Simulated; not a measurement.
# Mg2Cu3Si: a trial structure relaxed, part 2 of 3

Where does Mg2Cu3Si go from the start given, structure listed in a database for this formula (P6_3/mmc, No. 194)?

DFT PBE, scalar-relativistic, plane waves, PAW.

## (3) Relaxing cell and atoms

input.yaml: that of step 2 with these lines changed.

```diff
@@ -21,3 +21,3 @@
 kpoints:
-  mp_grid: { grid: [6, 6, 4] }
+  mp_grid: { grid: [12, 12, 6] }
 hamiltonian:
@@ -26,3 +26,2 @@
   occupations: { method: gaussian, width: 0.1 }
-  lower_state_search: "off"
 output:
@@ -31 +30,6 @@
   eigenvalues: true
+relax:
+  adjacent_minimum: "off"
+  f_tol: 0.01
+  max_steps: 80
+  cell: { stress_tol: 0.05 }
```

On the command line:

```sh
$ dft run input.yaml --threads 1 --pin off --max-ram 2560MiB --backend cpu --events-out ev --progress --plain --runs-dir out
```

Standard output:

```text
Warning: RAYON_NUM_THREADS=1 ignored (pool sized by the plan → 1); use --threads N
Engine: dft, aarch64-unknown-linux-gnu
Pseudopotentials: kind: paw
Pseudopotential: Mg, paw, valence charge 10, recommended cutoff 420 eV (normal), Mg.paw
Pseudopotential: Si, paw, valence charge 4, recommended cutoff 420 eV (normal), Si.paw
Pseudopotential: Cu, paw, valence charge 19, recommended cutoff 420 eV (normal), Cu.paw
Functional definition: PBE
  parameter kappa = 0.804
  parameter beta = 0.06672455060314922
  exchange = pbe_x(kappa = kappa, mu = beta*pi^2/3)
  correlation = pbe_c(beta = beta)
Crystal: 12 atoms, lattice volume = 167.078 Å³
Basis set: ecut = 420 eV, 3297 PW (Γ), exchange–correlation on 72×72×108 points (8 copies of the dense FFT grid, shifted against one another)
Bands: 98, of which v1, the nominal top of the filled ones, is band 81 counted from 1 (80 counted from 0)
Symmetry: 24 space group operations
Space group: P63/mmc (ITA 194), of the structure as read, at distance tolerance 5.5e-5 Å
k-points: 76 of 864
Non-local potential: Mg, projectors of the file, l = 0: 3, l = 1: 2, l = 2: 1
Non-local potential: Si, projectors of the file, l = 0: 2, l = 1: 2, l = 2: 2
Non-local potential: Cu, projectors of the file, l = 0: 3, l = 1: 2, l = 2: 3, l = 3: 1
PAW form: soft (Blöchl's): semilocal exchange-correlation on the pseudo side does not see the compensation charge
PAW one-centre angular grid: Mg, 110 points (default); XC on 64 Gauss nodes
PAW one-centre angular grid: Si, 110 points (default); XC on 64 Gauss nodes
PAW one-centre angular grid: Cu, 590 points (default); XC on 64 Gauss nodes
Initial density: superposition of atomic densities (neutral atoms: chi_scale 0, normalization atom), corrected by the library's trained network
Initial wavefunctions: pseudopotential atomic-orbital guess
Functional: x = pbe(κ = 0.804, μ = 0.2195149727645171), c = pbe(β = 0.06672455060314922)
SCF iter   1: F=—  HF=-48720.714841 eV  |F-HF|=—  |Δ(HF+E_count)|=         —  Δρ=2.18e-3  dr2=9.22e-3  ethr=1.77e-3  ⟨swp⟩=5.1  Hψ=26069  notcnv=0  defer=157
preconditioner: auto → Kerker (q_TF=auto, 2.714 Å⁻¹)  [metal: Δε(μ)=0.018 eV  Ē_g=8.248 eV  σ=0.100 eV  W_gap=0.10  n_scr=54 (ndim 8)  ℏωp=26.0 eV  f_vac=0.000  D(μ)=2.71/eV (n_scr^D=22)]
SCF iter   2: F=—  HF=-48720.714663 eV  |F-HF|=—  |Δ(HF+E_count)|=   1.78e-4  Δρ=1.35e-3  dr2=5.10e-3  ethr=5.69e-6  ⟨swp⟩=2.0  Hψ=10381  notcnv=0  defer=255
SCF iter   3: F=—  HF=-48720.713685 eV  |F-HF|=—  |Δ(HF+E_count)|=   9.78e-4  Δρ=1.01e-3  dr2=1.59e-3  ethr=3.15e-6  ⟨swp⟩=2.0  Hψ=9704  notcnv=0  defer=255
SCF iter   4: F=—  HF=-48720.713134 eV  |F-HF|=—  |Δ(HF+E_count)|=   5.51e-4  Δρ=2.02e-4  dr2=1.16e-4  ethr=9.82e-7  ⟨swp⟩=2.0  Hψ=9815  notcnv=0  defer=255
SCF iter   5: F=—  HF=-48720.713093 eV  |F-HF|=—  |Δ(HF+E_count)|=   4.12e-5  Δρ=6.61e-5  dr2=8.72e-6  ethr=7.19e-8  ⟨swp⟩=2.0  Hψ=9938  notcnv=0  defer=255
SCF iter   6: F=—  HF=-48720.712986 eV  |F-HF|=—  |Δ(HF+E_count)|=   1.06e-4  Δρ=1.49e-5  dr2=4.69e-7  ethr=5.39e-9  ⟨swp⟩=2.0  Hψ=9957  notcnv=0  defer=255
SCF iter   7: F=—  HF=-48720.712986 eV  |F-HF|=—  |Δ(HF+E_count)|=   5.25e-8  Δρ=1.01e-5  dr2=1.51e-7  ethr=6.17e-11  ⟨swp⟩=9.3  Hψ=34925  notcnv=0
SCF iter   8: F=-48720.712986 eV  HF=-48720.712986 eV  |F-HF|=2.42e-8  |Δ(HF+E_count)|=   3.48e-8  Δρ=3.24e-6  dr2=1.51e-8  ethr=6.17e-11  ⟨swp⟩=4.1  Hψ=21097  notcnv=0
SCF 1 converged in 8 iterations: F = -48720.712986 eV  dr2 = 1.51e-8
relax step   1: F+E_penalty+E_count = -48720.71298606 eV  Δ(F+E_penalty+E_count) = +0.000e0 eV  max|allowed force component| = 2.237e-2 eV/Å  Δτ_max = 0.0000 Å  P = +3.771 GPa  Ω = 167.078 Å³  (8 SCF iters, dr2 threshold 1.00e-7 eV, accepted)
Crystal: 12 atoms, lattice volume = 171.169 Å³
Basis set: ecut = 420 eV, 3369 PW (Γ), exchange–correlation on 72×72×108 points (8 copies of the dense FFT grid, shifted against one another)
Initial density: handed on by an earlier stage of this run
Initial wavefunctions: those handed on with the density
iter 1 solved again at ethr=8.82e-5 eV; its pass at ethr=3.10e-3 eV (dr2=1.43e-1 eV) is discarded
SCF iter   1: F=—  HF=-48720.798428 eV  |F-HF|=—  |Δ(HF+E_count)|=         —  Δρ=1.03e-2  dr2=1.44e-1  ethr=8.82e-5  ⟨swp⟩=2.0  Hψ=28478  notcnv=0
preconditioner: auto → Kerker (q_TF=auto, 2.703 Å⁻¹)  [metal: Δε(μ)=0.020 eV  Ē_g=8.181 eV  σ=0.100 eV  W_gap=0.11  n_scr=54 (ndim 8)  ℏωp=25.7 eV  f_vac=0.000  D(μ)=2.48/eV (n_scr^D=10)]
SCF iter   2: F=—  HF=-48720.777762 eV  |F-HF|=—  |Δ(HF+E_count)|=   2.07e-2  Δρ=1.71e-3  dr2=8.89e-3  ethr=8.82e-5  ⟨swp⟩=2.0  Hψ=10563  notcnv=0
SCF iter   3: F=—  HF=-48720.774278 eV  |F-HF|=—  |Δ(HF+E_count)|=   3.48e-3  Δρ=1.56e-3  dr2=6.36e-3  ethr=5.49e-6  ⟨swp⟩=2.0  Hψ=9910  notcnv=0
SCF iter   4: F=—  HF=-48720.773145 eV  |F-HF|=—  |Δ(HF+E_count)|=   1.13e-3  Δρ=3.88e-4  dr2=3.34e-4  ethr=3.92e-6  ⟨swp⟩=2.1  Hψ=9460  notcnv=0
SCF iter   5: F=—  HF=-48720.773114 eV  |F-HF|=—  |Δ(HF+E_count)|=   3.05e-5  Δρ=1.09e-4  dr2=3.89e-5  ethr=2.06e-7  ⟨swp⟩=2.0  Hψ=10388  notcnv=0
SCF iter   6: F=—  HF=-48720.773110 eV  |F-HF|=—  |Δ(HF+E_count)|=   3.77e-6  Δρ=2.98e-5  dr2=3.24e-6  ethr=2.40e-8  ⟨swp⟩=2.0  Hψ=10363  notcnv=0
SCF iter   7: F=-48720.773109 eV  HF=-48720.773109 eV  |F-HF|=1.49e-7  |Δ(HF+E_count)|=   1.27e-6  Δρ=1.25e-5  dr2=3.17e-7  ethr=7.41e-10  ⟨swp⟩=6.2  Hψ=30554  notcnv=0
SCF 2 converged in 7 iterations: F = -48720.773109 eV  dr2 = 3.17e-7
relax step   2: F+E_penalty+E_count = -48720.77310905 eV  Δ(F+E_penalty+E_count) = -6.012e-2 eV  max|allowed force component| = 2.922e-2 eV/Å  Δτ_max = 0.0049 Å  P = +1.132 GPa  Ω = 171.169 Å³  energy of the carried Pulay correction = -1.413e-3 eV  (7 SCF iters, dr2 threshold 1.20e-6 eV, accepted)
Crystal: 12 atoms, lattice volume = 172.960 Å³
Basis set: ecut = 420 eV, 3429 PW (Γ), exchange–correlation on 72×72×108 points (8 copies of the dense FFT grid, shifted against one another)
iter 1 solved again at ethr=1.70e-5 eV; its pass at ethr=3.10e-3 eV (dr2=2.76e-2 eV) is discarded
SCF iter   1: F=—  HF=-48720.783990 eV  |F-HF|=—  |Δ(HF+E_count)|=         —  Δρ=4.40e-3  dr2=2.67e-2  ethr=1.70e-5  ⟨swp⟩=1.0  Hψ=26042  notcnv=0
preconditioner: auto → Kerker (q_TF=auto, 2.699 Å⁻¹)  [metal: Δε(μ)=0.019 eV  Ē_g=8.064 eV  σ=0.100 eV  W_gap=0.11  n_scr=54 (ndim 8)  ℏωp=25.6 eV  f_vac=0.000  D(μ)=2.52/eV (n_scr^D=10)]
SCF iter   2: F=—  HF=-48720.780141 eV  |F-HF|=—  |Δ(HF+E_count)|=   3.85e-3  Δρ=7.59e-4  dr2=1.81e-3  ethr=1.65e-5  ⟨swp⟩=2.0  Hψ=9226  notcnv=0
SCF iter   3: F=—  HF=-48720.779504 eV  |F-HF|=—  |Δ(HF+E_count)|=   6.37e-4  Δρ=6.56e-4  dr2=1.16e-3  ethr=1.12e-6  ⟨swp⟩=2.0  Hψ=9975  notcnv=0
SCF iter   4: F=—  HF=-48720.779223 eV  |F-HF|=—  |Δ(HF+E_count)|=   2.81e-4  Δρ=1.69e-4  dr2=6.70e-5  ethr=7.18e-7  ⟨swp⟩=2.1  Hψ=9653  notcnv=0
SCF iter   5: F=—  HF=-48720.779232 eV  |F-HF|=—  |Δ(HF+E_count)|=   8.56e-6  Δρ=4.23e-5  dr2=6.56e-6  ethr=4.14e-8  ⟨swp⟩=2.0  Hψ=10404  notcnv=0
SCF iter   6: F=-48720.779230 eV  HF=-48720.779231 eV  |F-HF|=4.54e-7  |Δ(HF+E_count)|=   8.24e-7  Δρ=1.23e-5  dr2=5.24e-7  ethr=7.41e-10  ⟨swp⟩=6.0  Hψ=30681  notcnv=0
SCF 3 converged in 6 iterations: F = -48720.779230 eV  dr2 = 5.24e-7
relax step   3: F+E_penalty+E_count = -48720.77923035 eV  Δ(F+E_penalty+E_count) = -6.121e-3 eV  max|allowed force component| = 1.447e-2 eV/Å  Δτ_max = 0.0018 Å  P = +0.068 GPa  Ω = 172.960 Å³  energy of the carried Pulay correction = -2.021e-3 eV  (6 SCF iters, dr2 threshold 1.20e-6 eV, accepted)
Crystal: 12 atoms, lattice volume = 173.078 Å³
iter 1 solved again at ethr=1.03e-7 eV; its pass at ethr=3.10e-3 eV (dr2=1.66e-4 eV) is discarded
SCF iter   1: F=—  HF=-48720.779314 eV  |F-HF|=—  |Δ(HF+E_count)|=         —  Δρ=3.40e-4  dr2=1.60e-4  ethr=1.03e-7  ⟨swp⟩=2.3  Hψ=26978  notcnv=0
preconditioner: auto → Kerker (q_TF=auto, 2.698 Å⁻¹)  [metal: Δε(μ)=0.006 eV  Ē_g=8.029 eV  σ=0.100 eV  W_gap=0.03  n_scr=54 (ndim 8)  ℏωp=25.6 eV  f_vac=0.000  D(μ)=2.56/eV (n_scr^D=10)]
SCF iter   2: F=—  HF=-48720.779305 eV  |F-HF|=—  |Δ(HF+E_count)|=   8.54e-6  Δρ=7.64e-5  dr2=1.53e-5  ethr=9.89e-8  ⟨swp⟩=2.0  Hψ=9302  notcnv=0
SCF iter   3: F=—  HF=-48720.779257 eV  |F-HF|=—  |Δ(HF+E_count)|=   4.86e-5  Δρ=6.55e-5  dr2=1.02e-5  ethr=9.44e-9  ⟨swp⟩=2.0  Hψ=10244  notcnv=0
SCF iter   4: F=—  HF=-48720.779255 eV  |F-HF|=—  |Δ(HF+E_count)|=   1.86e-6  Δρ=1.66e-5  dr2=6.81e-7  ethr=6.29e-9  ⟨swp⟩=2.1  Hψ=9424  notcnv=0
SCF iter   5: F=—  HF=-48720.779255 eV  |F-HF|=—  |Δ(HF+E_count)|=   7.49e-8  Δρ=7.47e-6  dr2=8.39e-8  ethr=4.20e-10  ⟨swp⟩=2.0  Hψ=10356  notcnv=0
SCF iter   6: F=-48720.779255 eV  HF=-48720.779255 eV  |F-HF|=7.03e-9  |Δ(HF+E_count)|=   1.19e-8  Δρ=1.53e-6  dr2=7.58e-9  ethr=2.50e-11  ⟨swp⟩=4.0  Hψ=24159  notcnv=0
SCF 4 converged in 6 iterations: F = -48720.779255 eV  dr2 = 7.58e-9
relax step   4: F+E_penalty+E_count = -48720.77925480 eV  Δ(F+E_penalty+E_count) = -2.445e-5 eV  max|allowed force component| = 5.531e-3 eV/Å  Δτ_max = 0.0012 Å  P = -0.001 GPa  Ω = 173.078 Å³  energy of the carried Pulay correction = -2.061e-3 eV  (6 SCF iters, dr2 threshold 4.05e-8 eV, accepted)
Initial wavefunctions: pseudopotential atomic-orbital guess (no wavefunctions were taken with the density)
iter 1 solved again at ethr=1.91e-7 eV; its pass at ethr=3.10e-3 eV (dr2=3.09e-4 eV) is discarded
SCF iter   1: F=—  HF=-48720.778747 eV  |F-HF|=—  |Δ(HF+E_count)|=         —  Δρ=6.35e-4  dr2=1.51e-5  ethr=1.91e-7  ⟨swp⟩=3.0  Hψ=42987  notcnv=0
preconditioner: auto → Kerker (q_TF=auto, 2.698 Å⁻¹)  [metal: Δε(μ)=0.005 eV  Ē_g=8.026 eV  σ=0.100 eV  W_gap=0.03  n_scr=54 (ndim 8)  ℏωp=25.6 eV  f_vac=0.000  D(μ)=2.56/eV (n_scr^D=10)]
SCF iter   2: F=—  HF=-48720.780479 eV  |F-HF|=—  |Δ(HF+E_count)|=   1.73e-3  Δρ=3.23e-4  dr2=4.67e-6  ethr=9.33e-9  ⟨swp⟩=1.8  Hψ=9607  notcnv=0
SCF iter   3: F=—  HF=-48720.781128 eV  |F-HF|=—  |Δ(HF+E_count)|=   6.49e-4  Δρ=3.09e-5  dr2=4.26e-7  ethr=2.88e-9  ⟨swp⟩=2.4  Hψ=10513  notcnv=0
SCF iter   4: F=—  HF=-48720.781130 eV  |F-HF|=—  |Δ(HF+E_count)|=   2.18e-6  Δρ=3.58e-6  dr2=1.36e-8  ethr=2.63e-10  ⟨swp⟩=2.0  Hψ=11497  notcnv=0
SCF iter   5: F=—  HF=-48720.781130 eV  |F-HF|=—  |Δ(HF+E_count)|=   3.26e-8  Δρ=1.05e-6  dr2=5.80e-10  ethr=8.38e-12  ⟨swp⟩=2.0  Hψ=10186  notcnv=0
SCF iter   6: F=-48720.781130 eV  HF=-48720.781130 eV  |F-HF|=2.69e-10  |Δ(HF+E_count)|=   1.47e-9  Δρ=3.43e-7  dr2=7.84e-11  ethr=1.00e-12  ⟨swp⟩=4.5  Hψ=25415  notcnv=0
SCF 5 converged in 6 iterations: F = -48720.781130 eV  dr2 = 7.84e-11
relax step   5: F+E_penalty+E_count = -48720.78112990 eV  Δ(F+E_penalty+E_count) = -1.875e-3 eV  max|allowed force component| = 5.486e-3 eV/Å  Δτ_max = 0.0000 Å  P = -0.010 GPa  Ω = 173.078 Å³  stress off target by 1.94e-2 GPa  SCF on the basis re-selected at this cell (its energy is not comparable with the rows above)  (6 SCF iters)
basis re-selected at this cell: Δ(F+E_penalty+E_count) = -1.875e-3 eV, ΔP = -0.009 GPa vs the last step (what re-selecting the basis moved, of the pressure what is left beyond the Pulay correction that the steps carried, after the strain that the cell walked since its last selection, with what the two solves' SCF thresholds leave and, on support functions, any second-order correction that the steps lacked; it is no measure of the basis error at this ecutwfc). This SCF's stress stands 1.94e-2 GPa from its target on what of the cell is left free (relax.cell.stress_tol is 5.00e-2 GPa) and its largest allowed force component is 5.49e-3 eV/Å (relax.f_tol is 1.00e-2 eV/Å): within both
SCF converged after 6 iterations
Free energy (F): -48720.781130 eV
Harris-Foulkes:  -48720.781130 eV  (|F-HF|=2.69e-10)
Internal energy: -48720.768333 eV  (E = F + TS)
E sigma→0 (E₀):  -48720.774731 eV
Entropy (-TS):   -0.012797 eV (-1.066 meV/atom)
Fermi energy:    11.973419 eV
--- Per-component energies (eV) ---
  E_band       = -3896.607523
  E_kinetic    = 2186.080378
  E_local      = -36474.537034  (includes V_loc(G=0)·N_el)
  E_nonlocal   = 2754.168159
  E_hartree    = 15692.242541
  E_xc         = -768.670638
  E_vxc        = -943.355224  (∫ρ·V_xc dr)
  E_paw        = -12158.694406  (= ΣΔE_a)
  E_vpaw       = -2803.451227  (= ΣTr[D̂ρ^β])
  E_aug_tail   = 0.001601  (compensation charges beyond the density's cutoff)
  E_ewald      = -19951.358934
  E_smearing   = -0.012797  (= −TS)
  E_closure    = -0.000000  (closes the sum)
  Σ components = -48720.781130   (vs F -48720.781130, Δ=0.00e0)
--- Forces (eV/Å), atoms counted from 1 ---
  atom   1  Mg     0.00000000     0.00000000     0.00321072
  atom   2  Mg    -0.00000000    -0.00000000     0.00321072
  atom   3  Mg    -0.00000000    -0.00000000    -0.00321072
  atom   4  Mg     0.00000000     0.00000000    -0.00321072
  atom   5  Si    -0.00000000     0.00000000    -0.00000000
  atom   6  Si     0.00000000     0.00000000     0.00000000
  atom   7  Cu     0.00000000     0.00548569    -0.00000000
  atom   8  Cu    -0.00475075     0.00274285    -0.00000000
  atom   9  Cu     0.00475075     0.00274285     0.00000000
  atom  10  Cu    -0.00475075    -0.00274285    -0.00000000
  atom  11  Cu     0.00475075    -0.00274285     0.00000000
  atom  12  Cu    -0.00000000    -0.00548569     0.00000000
  max |Σ_I F_I| component: 3.50e-17 eV/Å
--- Stress (GPa, compression-positive) ---
       -0.005174       0.000000      -0.000000
       -0.000000      -0.005174       0.000000
       -0.000000       0.000000      -0.019382
  P = ⅓ Tr σ = -0.0099 GPa (-0.099 kbar)
--- Band table (eV; the first three rows and the last of 76) ---
  k-point 0: bands = ["-101.2315", "-101.2315", "-101.2229", "-101.2229", "-101.2228", "-101.2228", "-63.8696", "-63.8684", "-63.8669", "-63.8657", "-58.6414", "-58.6413", "-58.6357", "-58.6357", "-58.6323", "-58.6323", "-58.6322", "-58.6322", "-58.5804", "-58.5804", "-58.5804", "-58.5804", "-58.5343", "-58.5343", "-58.5343", "-58.5343", "-58.5259", "-58.5259", "-30.6355", "-30.6355", "-30.6338", "-30.6338", "-30.6203", "-30.6200", "-30.6192", "-30.6192", "-30.6176", "-30.6176", "-30.6030", "-30.6025", "1.3259", "2.9701", "4.2823", "7.0130", "7.0258", "7.0808", "7.2176", "7.2182", "7.2182", "7.2189", "7.6824", "7.6824", "7.8471", "7.8471", "7.9797", "7.9797", "8.0673", "8.0673", "8.1247", "8.6363", "8.6363", "9.0916", "9.1213", "9.1295", "9.1398", "9.1398", "9.1477", "9.1477", "9.2201", "9.2201", "9.2286", "9.2286", "9.9301", "9.9303", "10.4367", "10.5202", "10.6729", "10.6729", "10.8133", "10.8133", "11.0468", "11.0468", "13.1490", "13.4891", "13.5499", "13.5499", "13.8121", "13.8121", "14.2552", "14.2552", "14.3031", "15.6367", "16.6611", "18.5974", "18.5974", "18.8137", "18.9509", "20.2387"]
  k-point 1: bands = ["-101.2315", "-101.2314", "-101.2228", "-101.2228", "-101.2228", "-101.2228", "-63.8695", "-63.8685", "-63.8668", "-63.8657", "-58.6414", "-58.6413", "-58.6357", "-58.6357", "-58.6322", "-58.6322", "-58.6322", "-58.6322", "-58.5804", "-58.5804", "-58.5804", "-58.5804", "-58.5343", "-58.5343", "-58.5343", "-58.5343", "-58.5259", "-58.5259", "-30.6354", "-30.6354", "-30.6339", "-30.6339", "-30.6203", "-30.6200", "-30.6191", "-30.6191", "-30.6177", "-30.6177", "-30.6030", "-30.6025", "1.3884", "2.7148", "4.6016", "6.7413", "7.0122", "7.1185", "7.2393", "7.2393", "7.2966", "7.3470", "7.6299", "7.6299", "7.8575", "7.8575", "7.9483", "7.9483", "8.1396", "8.1396", "8.1671", "8.6407", "8.6407", "9.0936", "9.1193", "9.1359", "9.1359", "9.1461", "9.1461", "9.1797", "9.2206", "9.2206", "9.2295", "9.2295", "9.9301", "9.9303", "10.1063", "10.2873", "10.4568", "10.4568", "10.7466", "10.7466", "11.3696", "11.3696", "13.1132", "13.1132", "13.3414", "13.9043", "14.3301", "14.3301", "14.3499", "14.3499", "14.3988", "15.5516", "17.0032", "17.6791", "18.0024", "18.0024", "19.3576", "19.3576"]
  k-point 2: bands = ["-101.2315", "-101.2315", "-101.2228", "-101.2228", "-101.2228", "-101.2228", "-63.8694", "-63.8688", "-63.8665", "-63.8659", "-58.6414", "-58.6413", "-58.6357", "-58.6357", "-58.6322", "-58.6322", "-58.6322", "-58.6322", "-58.5804", "-58.5804", "-58.5804", "-58.5804", "-58.5343", "-58.5343", "-58.5343", "-58.5343", "-58.5259", "-58.5259", "-30.6351", "-30.6351", "-30.6343", "-30.6343", "-30.6202", "-30.6200", "-30.6188", "-30.6188", "-30.6179", "-30.6179", "-30.6029", "-30.6026", "1.5737", "2.2736", "5.2134", "6.3456", "7.0125", "7.0548", "7.3010", "7.3010", "7.4580", "7.4691", "7.5171", "7.5171", "7.8741", "7.8741", "7.9152", "7.9152", "8.2862", "8.2862", "8.3329", "8.5980", "8.5980", "9.0990", "9.1139", "9.1311", "9.1311", "9.1413", "9.1413", "9.2223", "9.2223", "9.2289", "9.2289", "9.3085", "9.3840", "9.9301", "9.9302", "9.9564", "10.3189", "10.3189", "10.5768", "10.5768", "11.8307", "11.8307", "12.6650", "12.6650", "13.7417", "14.2670", "14.6225", "14.6225", "14.7420", "14.8778", "14.8778", "15.8359", "16.7775", "17.3199", "17.3199", "17.7629", "18.2198", "18.2198"]
  k-point 75: bands = ["-101.2277", "-101.2277", "-101.2266", "-101.2266", "-101.2228", "-101.2228", "-63.8682", "-63.8682", "-63.8670", "-63.8670", "-58.6372", "-58.6372", "-58.6364", "-58.6364", "-58.6322", "-58.6322", "-58.6021", "-58.6021", "-58.5955", "-58.5955", "-58.5599", "-58.5599", "-58.5549", "-58.5549", "-58.5405", "-58.5405", "-58.5384", "-58.5384", "-30.6368", "-30.6368", "-30.6284", "-30.6284", "-30.6283", "-30.6283", "-30.6174", "-30.6174", "-30.6163", "-30.6163", "-30.6019", "-30.6019", "2.7518", "2.7518", "5.7143", "5.7143", "6.1561", "6.1561", "6.6409", "6.6409", "7.7818", "7.7818", "7.9926", "7.9926", "8.0906", "8.0906", "8.1130", "8.1130", "8.2358", "8.2358", "8.2565", "8.2565", "8.3718", "8.3718", "8.4102", "8.4102", "8.6856", "8.6856", "8.7905", "8.7905", "8.9399", "8.9399", "9.0114", "9.0114", "9.0507", "9.0507", "9.4529", "9.4529", "10.2409", "10.2409", "11.0958", "11.0958", "11.6715", "11.6715", "14.1198", "14.1198", "14.2470", "14.2470", "14.4597", "14.4597", "18.0716", "18.0716", "18.2579", "18.2579", "18.8025", "18.8025", "18.8351", "18.8351", "19.6030", "19.6030"]
--- Relaxed structure (4 steps of the walk, 4 accepted, 1 SCFs on fresh bases) ---
  F+E_penalty+E_count = -48720.78112990 eV   max|allowed force component| = 5.486e-3 eV/Å   (the final SCF, on the basis selected at the relaxed cell)
  cell:  # Å, volume = 173.0777 Å³
    - [5.029337181831494, -2.920189662627585e-11, -1.2770954536710206e-29]
    - [-2.5146685908904574, 4.355533763678312, 1.9048188340866624e-18]
    - [0.0, 3.452872269721044e-18, 7.901124404852593]
  atoms:
    - { symbol: Mg, position: [0.33333333333333337, 0.6666666666666665, 0.06080530925884701] }
    - { symbol: Mg, position: [0.6666666666666667, 0.3333333333333333, 0.5608053092588471] }
    - { symbol: Mg, position: [0.6666666666666667, 0.3333333333333333, 0.9391946907411528] }
    - { symbol: Mg, position: [0.33333333333333337, 0.6666666666666665, 0.43919469074115297] }
    - { symbol: Si, position: [6.160891604246945e-18, 6.1857421338974564e-18, 2.3152150088069274e-20] }
    - { symbol: Si, position: [6.160891604246945e-18, 6.185742133897457e-18, 0.49999999999999994] }
    - { symbol: Cu, position: [0.1683839121690379, 0.3367678243380758, 0.75] }
    - { symbol: Cu, position: [0.8316160878309622, 0.16838391216903786, 0.24999999999999997] }
    - { symbol: Cu, position: [0.3367678243380758, 0.16838391216903786, 0.24999999999999997] }
    - { symbol: Cu, position: [0.6632321756619243, 0.8316160878309622, 0.75] }
    - { symbol: Cu, position: [0.16838391216903806, 0.8316160878309622, 0.75] }
    - { symbol: Cu, position: [0.831616087830962, 0.6632321756619242, 0.24999999999999997] }
```

Wall time 5.9 min (1 thread of Arm Neoverse V1, shared host); peak memory 1.1 GiB.

Step by step:

```csv
step,energy from step 1 (eV/cell),largest force component (eV/Å),pressure (GPa),volume (Å³)
1,0.0000,0.0224,3.77,167.08
2,-0.0601,0.0292,1.13,171.17
3,-0.0662,0.0145,0.07,172.96
4,-0.0663,0.0055,0.00,173.08
5,-0.0681,0.0055,-0.01,173.08
```

Step 1 is the start. Step 5 repeats the geometry before it on a plane-wave basis chosen anew for that cell, so its energy need not be comparable with the rows above.

|  | before | after | change |
| --- | --- | --- | --- |
| a (Å) | 4.972 | 5.029 | +1.2 % |
| b (Å) | 4.972 | 5.029 | +1.2 % |
| c (Å) | 7.805 | 7.901 | +1.2 % |
| volume (Å³/atom) | 13.92 | 14.42 | +3.6 % |
| shortest distance (Å) | 2.432 | 2.460 | +1.2 % |
| space group (0.01 Å) | P6_3/mmc | P6_3/mmc | same |

Forces and stress were held to the start's 24 operations: a distortion of lower symmetry was not tested.

(Part 2 of 3 ends here.)
